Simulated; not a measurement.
# EuMg2Fe (P-3m1): single point with PBE

Aim: the single point of EuMg2Fe with PBE.

All numbers are computed with an electronic-structure code; they aren't measurements. Logs are shortened: lines on timing, memory, paths and dates and some standing lists are left out, and cuts for length are marked.

## 1. The crystal as given

The structure is trigonal, space group P-3m1 (No. 164). The conventional cell has a = 4.842 Å, b = 4.842 Å, c = 5.138 Å, α = 90.00°, β = 90.00°, γ = 120.00°. Eu (site symmetry -3m) is surrounded by 2 Fe at 2.57 Å. Fe (site symmetry -3m) is surrounded by 2 Eu at 2.57 Å and 6 Mg at 2.80 Å. Mg (site symmetry 3m) has 3 Fe at 2.80 Å and 3 Mg at 2.80 Å as nearest neighbours.

The cell comes from a database or a generator and needn't be the stable form of this composition.

## 2. Single point, PBE, collinear spin, ferromagnetic start

input.yaml

```yaml
crystal:
  lattice:
    - [4.8417656924, 0.0, 0.0]
    - [-2.4208828462, 4.1930920888, 0.0]
    - [0.0, 0.0, 5.137841]
  atoms:
    - { symbol: Eu, position: [0.0, 0.0, 0.5], spin: 8.5 }
    - { symbol: Fe, position: [0.0, 0.0, 0.0], spin: 4.5 }
    - { symbol: Mg, position: [0.3333333333, 0.6666666667, 0.02156] }
    - { symbol: Mg, position: [0.6666666667, 0.3333333333, 0.97844] }
hamiltonian:
  xc: pbe
  pseudopotentials: { kind: paw }
magnetization:
  spin_polarized: true
kpoints:
  mp_grid: { grid: [6, 6, 5] }
scf:
  occupations: { method: fermi_dirac, width: 0.05 }
output:
  forces: true
  stress: true
  eigenvalues: true
```

Potentials or basis: built-in PAW.

Started as:

```
dft run input.yaml --threads 2 --pin off --max-ram 5120MiB --backend cpu --events-out ev --progress --plain --runs-dir out
```

Log:

```text
Warning: where an SCF of this run starts from atoms to list the orders of its open shells, Eu (site 0, from 0) starts with 6.32 μB on its 4f shell and 0.68 μB on its 5d shell, in the place of the 8.50 μB that the deck gives it: its open shells can hold no more by Hund's first rule. To start from spheres of the given moment, type scf.initial_density.shell_occupations: []
Warning: where an SCF of this run starts from atoms to list the orders of its open shells, Fe (site 1, from 0) starts with 4.00 μB on its 3d shell, in the place of the 4.50 μB that the deck gives it: its open shells can hold no more by Hund's first rule. To start from spheres of the given moment, type scf.initial_density.shell_occupations: []
Warning: RAYON_NUM_THREADS=2 ignored (pool sized by the plan → 2); use --threads N
Engine: dft, aarch64-unknown-linux-gnu
Pseudopotentials: kind: paw
Pseudopotential: Eu, paw, valence charge 17, recommended cutoff 420 eV (normal), Eu.paw
Pseudopotential: Fe, paw, valence charge 16, recommended cutoff 420 eV (normal), Fe.paw
Pseudopotential: Mg, paw, valence charge 10, recommended cutoff 420 eV (normal), Mg.paw
Functional definition: PBE
  parameter kappa = 0.804
  parameter beta = 0.06672455060314922
  exchange = pbe_x(kappa = kappa, mu = beta*pi^2/3)
  correlation = pbe_c(beta = beta)
Crystal: 4 atoms, lattice volume = 104.308 Å³
Basis set: ecut = 420 eV, 2039 PW (Γ), exchange–correlation on 72×72×72 points (8 copies of the dense FFT grid, shifted against one another)
Bands: 40, of which v1, the nominal top of the filled ones, is band 27 counted from 1 (26 counted from 0)
Symmetry: 12 space group operations
Space group: P-3m1 (ITA 164), of the structure as read, at distance tolerance 4.7e-5 Å
Magnetic group: BNS 164.85 (UNI 1315), of the structure as read, at distance tolerance 4.7e-5 Å
k-points: 27 of 180
Non-local potential: Eu, projectors of the file, l = 0: 3, l = 1: 2, l = 2: 2, l = 3: 3
Non-local potential: Fe, projectors of the file, l = 0: 3, l = 1: 2, l = 2: 3, l = 3: 1
Non-local potential: Mg, projectors of the file, l = 0: 3, l = 1: 2, l = 2: 1
PAW form: soft (Blöchl's): semilocal exchange-correlation on the pseudo side does not see the compensation charge
PAW one-centre angular grid: Eu, 590 points (default); XC on 64 Gauss nodes
PAW one-centre angular grid: Fe, 590 points (default); XC on 64 Gauss nodes
PAW one-centre angular grid: Mg, 110 points (default); XC on 64 Gauss nodes
Initial density: superposition of atomic densities (chi_scale 0.1, normalization cell)
Starting moments: Σ|m| = 13 μB on 2 of 4 sites
Initial wavefunctions: pseudopotential atomic-orbital guess
Functional: x = pbe(κ = 0.804, μ = 0.2195149727645171), c = pbe(β = 0.06672455060314922)
SCF iter   1: F=—  HF=-17092.606050 eV  |F-HF|=—  |Δ(HF+E_count)|=         —  Δρ=9.40e-2 (↑7.34e-2 ↓9.40e-2)  dr2=5.07e0  dr2_m=6.42e0  M=8.314 μB ∫|m|=8.552 μB  β_m=0.30  ethr=3.10e-3  ⟨swp⟩=6.4  Hψ=8298  notcnv=0
Mixer restart at iter 1: flushing history
preconditioner: auto → Kerker (q_TF=auto, 2.437 Å⁻¹)  [metal: Δε(μ)=0.021 eV  Ē_g=4.974 eV  σ=0.050 eV  W_gap=0.11  n_scr=20 (ndim 8)  ℏωp=16.7 eV  f_vac=0.000  D(μ)=10.60/eV (n_scr^D=144)]
spin=Collinear: Kerker preconditioning applied to the charge; magnetization (m = ρ↑ − ρ↓) channel mixes plain (no charge-response kernel on spin).
SCF iter   2: F=—  HF=-17093.172804 eV  |F-HF|=—  |Δ(HF+E_count)|=   5.67e-1  Δρ=7.26e-2 (↑6.12e-2 ↓7.26e-2)  dr2=3.45e0  dr2_m=4.08e0  M=8.102 μB ∫|m|=8.341 μB  β_m=0.60  ethr=3.10e-3  ⟨swp⟩=2.3  Hψ=3530  notcnv=0  defer=166
SCF iter   3: F=—  HF=-17093.400909 eV  |F-HF|=—  |Δ(HF+E_count)|=   2.28e-1  Δρ=2.41e-2 (↑1.65e-2 ↓2.41e-2)  dr2=1.63e0  dr2_m=1.57e-1  M=7.595 μB ∫|m|=7.766 μB  β_m=0.54  ethr=3.10e-3  ⟨swp⟩=2.7  Hψ=3512  notcnv=0  defer=169
[... 24 lines left out ...]
SCF iter  25: F=—  HF=-17093.596481 eV  |F-HF|=—  |Δ(HF+E_count)|=   3.49e-8  Δρ=6.15e-6 (↑6.15e-6 ↓2.18e-6)  dr2=5.40e-8  dr2_m=8.21e-9  M=5.238 μB ∫|m|=9.419 μB  β_m=0.74  ethr=1.80e-10  ⟨swp⟩=1.8  Hψ=2443  notcnv=0  defer=121
SCF iter  26: F=—  HF=-17093.596481 eV  |F-HF|=—  |Δ(HF+E_count)|=   2.93e-8  Δρ=3.96e-6 (↑3.96e-6 ↓1.66e-6)  dr2=1.77e-8  dr2_m=5.41e-9  M=5.238 μB ∫|m|=9.419 μB  β_m=0.85  ethr=1.02e-10  ⟨swp⟩=2.0  Hψ=2650  notcnv=0  defer=121
SCF iter  27: F=—  HF=-17093.596481 eV  |F-HF|=—  |Δ(HF+E_count)|=   2.78e-8  Δρ=8.11e-6 (↑8.11e-6 ↓1.22e-6)  dr2=1.08e-7  dr2_m=1.26e-8  M=5.238 μB ∫|m|=9.419 μB  β_m=0.93  ethr=3.35e-11  ⟨swp⟩=2.0  Hψ=2938  notcnv=0  defer=121
SCF iter  28: F=-17093.596481 eV  HF=-17093.596481 eV  |F-HF|=2.16e-9  |Δ(HF+E_count)|=   3.11e-9  Δρ=1.55e-6 (↑1.55e-6 ↓3.00e-7)  dr2=2.51e-9  dr2_m=5.57e-10  M=5.238 μB ∫|m|=9.419 μB  ethr=3.35e-11  ⟨swp⟩=7.8  Hψ=7426  notcnv=0
SCF 1 converged in 28 iterations: F = -17093.596481 eV  dr2 = 2.51e-9
Symmetry: 4 space group operations
k-points: 55 of 180
Initial density: read from a saved state, or passed on in memory by an earlier SCF of this step, an earlier step, the calling program or the single point that the run made first
Starting moments: Σ|m| = 13 μB on 2 of 4 sites; this step starts from the density that it was given
Initial wavefunctions: those read from a saved state, or passed on in memory by an earlier step or the calling program
iter 1 solved again at ethr=4.76e-12 eV; its pass at ethr=1.89e-6 eV (dr2=2.52e-9 eV) is discarded
SCF iter   1: F=—  HF=-17093.596481 eV  |F-HF|=—  |Δ(HF+E_count)|=         —  Δρ=1.55e-6 (↑1.55e-6 ↓3.02e-7)  dr2=2.52e-9  dr2_m=5.57e-10  M=5.238 μB ∫|m|=9.419 μB  ethr=4.76e-12  ⟨swp⟩=1.0  Hψ=20169  notcnv=0
preconditioner: auto → Kerker (q_TF=auto, 2.437 Å⁻¹)  [metal: Δε(μ)=0.002 eV  Ē_g=4.978 eV  σ=0.050 eV  W_gap=0.01  n_scr=20 (ndim 8)  ℏωp=16.7 eV  f_vac=0.000  D(μ)=5.86/eV (n_scr^D=58)]
spin=Collinear: Kerker preconditioning applied to the charge; magnetization (m = ρ↑ − ρ↓) channel mixes plain (no charge-response kernel on spin).
SCF iter   2: F=—  HF=-17093.596555 eV  |F-HF|=—  |Δ(HF+E_count)|=   7.34e-5  Δρ=1.58e-4 (↑1.58e-4 ↓8.59e-5)  dr2=3.78e-5  dr2_m=6.30e-6  M=5.244 μB ∫|m|=9.418 μB  ethr=1.89e-6  ⟨swp⟩=1.0  Hψ=15904  notcnv=0
SCF iter   3: F=—  HF=-17093.596606 eV  |F-HF|=—  |Δ(HF+E_count)|=   5.16e-5  Δρ=2.11e-5 (↑2.11e-5 ↓7.47e-6)  dr2=9.97e-7  dr2_m=1.12e-7  M=5.251 μB ∫|m|=9.419 μB  ethr=1.17e-7  ⟨swp⟩=1.1  Hψ=9875  notcnv=0
SCF iter   4: F=-17093.596607 eV  HF=-17093.596607 eV  |F-HF|=2.07e-9  |Δ(HF+E_count)|=   1.31e-6  Δρ=1.28e-6 (↑1.12e-6 ↓1.28e-6)  dr2=3.28e-9  dr2_m=8.50e-10  M=5.253 μB ∫|m|=9.419 μB  ethr=1.89e-10  ⟨swp⟩=2.0  Hψ=12138  notcnv=0
SCF iter   5: F=-17093.596607 eV  HF=-17093.596607 eV  |F-HF|=2.03e-9  |Δ(HF+E_count)|=  5.46e-11  Δρ=1.27e-6 (↑1.12e-6 ↓1.27e-6)  dr2=3.26e-9  dr2_m=8.55e-10  M=5.253 μB ∫|m|=9.419 μB  ethr=6.20e-12  ⟨swp⟩=1.4  Hψ=15049  notcnv=0
SCF 2 converged in 5 iterations: F = -17093.596607 eV  dr2 = 3.26e-9
an SCF along what the orbitals of the run's state read of its open shells (or to have them read: on a GPU, or by another smearing), with 8 of the crystal's symmetry operations given up (55 k-points in place of 27), reached no lower state that the run goes on to. This is no proof of a minimum
SCF converged after 28 iterations
Magnetization: 5.2381 μB (29.1191 up, 23.8809 down)
Absolute magnetization: 9.4190 μB (∫|ρ↑−ρ↓|, with the PAW one-centre terms)
Spin contamination: 1.8120 ħ² per cell (⟨S²⟩ above its minimum at these occupations)
Per-site moments (μB) at R_I (Å): [(6.572492427640959, 1.05967970625), (-2.023147835054782, 1.05967970625), (0.029927672792277232, 1.1540053049993653), (0.029927672792277475, 1.1540053049993653)]
Free energy (F): -17093.596481 eV
Harris-Foulkes:  -17093.596481 eV  (|F-HF|=2.16e-9)
Internal energy: -17093.551205 eV  (E = F + TS)
E sigma→0 (E₀):  -17093.573843 eV
Entropy (-TS):   -0.045276 eV (-11.319 meV/atom)
Fermi energy:    7.678875 eV
--- Per-component energies (eV) ---
  E_band       = -1113.247916
  E_kinetic    = 859.959764
  E_local      = -9147.239950  (includes V_loc(G=0)·N_el)
  E_nonlocal   = 875.920360
  E_hartree    = 3651.070452
  E_xc         = -353.517062
  E_vxc        = -429.905107  (∫ρ·V_xc dr)
  E_paw        = -8336.139285  (= ΣΔE_a)
  E_vpaw       = -574.123558  (= ΣTr[D̂ρ^β])
  E_aug_tail   = 0.000826  (compensation charges beyond the density's cutoff)
  E_ewald      = -4643.606310
  E_smearing   = -0.045276  (= −TS)
  E_closure    = 0.000000  (closes the sum)
  Σ components = -17093.596481   (vs F -17093.596481, Δ=0.00e0)
--- Forces (eV/Å), atoms counted from 1 ---
  atom   1  Eu     0.00000000     0.00000000     0.00000000
  atom   2  Fe     0.00000000     0.00000000     0.00000000
  atom   3  Mg    -0.00000000     0.00000000    -0.04744414
  atom   4  Mg    -0.00000000    -0.00000000     0.04744414
  max |Σ_I F_I| component: 4.63e-18 eV/Å
--- Stress (GPa, compression-positive) ---
        0.433535       0.000000       0.000000
        0.000000       0.433535       0.000000
       -0.000000       0.000000      -1.530105
  P = ⅓ Tr σ = -0.2210 GPa (-2.210 kbar)
--- Band table (eV; the first three rows and the last of 54) ---
  k-point 0 ↑: bands = ["-77.6475", "-67.6606", "-67.6517", "-43.8660", "-43.7407", "-43.7407", "-34.4489", "-34.4395", "-34.4179", "-34.4179", "-34.3724", "-34.3724", "-33.7195", "-12.5992", "-12.3943", "-12.3943", "1.7832", "6.4072", "6.8013", "6.8013", "6.8667", "6.9076", "6.9076", "6.9423", "6.9423", "7.0593", "7.0593", "7.1758", "7.2465", "7.6895", "8.1619", "9.7222", "9.7222", "10.0628", "10.0628", "11.4476", "11.8628", "11.8628", "12.8658", "12.8658"]
  k-point 1 ↑: bands = ["-77.6475", "-67.6606", "-67.6517", "-43.8666", "-43.7407", "-43.7407", "-34.4489", "-34.4395", "-34.4179", "-34.4179", "-34.3724", "-34.3724", "-33.7166", "-12.6321", "-12.3951", "-12.3951", "2.0167", "6.1900", "6.5982", "6.7497", "6.7497", "6.7992", "6.7992", "7.1620", "7.1620", "7.1787", "7.1951", "7.2466", "7.2493", "7.2493", "9.3207", "9.4641", "9.4641", "9.6605", "9.6605", "11.6613", "12.2938", "12.2938", "12.6302", "12.6302"]
  k-point 2 ↑: bands = ["-77.6475", "-67.6606", "-67.6517", "-43.8675", "-43.7406", "-43.7406", "-34.4490", "-34.4395", "-34.4179", "-34.4179", "-34.3724", "-34.3724", "-33.7119", "-12.6846", "-12.3963", "-12.3963", "2.5193", "5.0297", "6.6250", "6.6969", "6.6969", "6.7751", "6.7751", "7.1829", "7.2467", "7.3403", "7.3403", "7.7740", "7.7740", "8.1493", "8.5888", "8.5888", "9.5105", "9.5105", "9.5456", "11.7262", "11.7262", "12.2944", "13.3121", "13.7689"]
  k-point 26 ↓: bands = ["-79.8935", "-67.6470", "-67.6470", "-46.0242", "-46.0242", "-45.8902", "-34.4305", "-34.4305", "-34.4147", "-34.3865", "-34.3865", "-34.3589", "-30.6654", "-10.4717", "-10.1017", "-10.1017", "4.7448", "4.7448", "5.1748", "5.7446", "5.7446", "6.1467", "6.1467", "6.4752", "8.4486", "8.4486", "9.0780", "11.2457", "11.5757", "11.6139", "11.6139", "11.7054", "11.7054", "11.9327", "12.0305", "12.6248", "12.6248", "12.9365", "12.9365", "13.7552"]
```

It took 87 s on 2 threads of Arm Neoverse V2, shared host; peak memory 1.2 GiB.

Results:

```
Free energy            : -17093.5965 eV
Pressure               : -0.2 GPa
Largest force          : 0.047 eV/Å
Band gap on the k mesh : none (metal or under the smearing width)
Net moment             : 5.24 μB per cell
Absolute moment        : 9.42 μB per cell
Site moments           : Eu +6.57; Fe -2.02; Mg +0.03 μB
```

Forces in eV/Å, atoms in the order of the input:
```
Eu   0.000  0.000  0.000
Fe   0.000  0.000  0.000
Mg   0.000  0.000 -0.047
Mg   0.000  0.000  0.047
```

Stress tensor (GPa, compression positive):
```
 0.43  0.00  0.00
 0.00  0.43  0.00
 0.00  0.00 -1.53
```

Levels at points of the mesh, in eV from the Fermi level:
Spin up:
```tsv
k point	band 25	band 26	band 27	band 28	band 29	band 30	band 31	band 32	band 33	band 34
(0.00, 0.00, 0.00)	-0.74	-0.62	-0.62	-0.50	-0.43	0.01	0.48	2.04	2.04	2.38
(0.00, -0.50, 0.00)	-0.63	-0.60	-0.49	-0.45	-0.43	0.00	0.36	0.95	2.43	2.73
```
Spin down:
```tsv
k point	band 22	band 23	band 24	band 25	band 26	band 27
(0.00, 0.00, 0.00)	-2.04	0.27	0.79	2.06	2.06	2.07
(0.00, -0.50, 0.00)	-1.93	-1.82	0.23	0.71	1.97	2.87
```

Caveat: spin-orbit coupling is left out, which moves the levels of the heavy elements; without U or exact exchange the f levels are misplaced, which can close gaps and shift moments and volumes; the starting moments weren't kept.
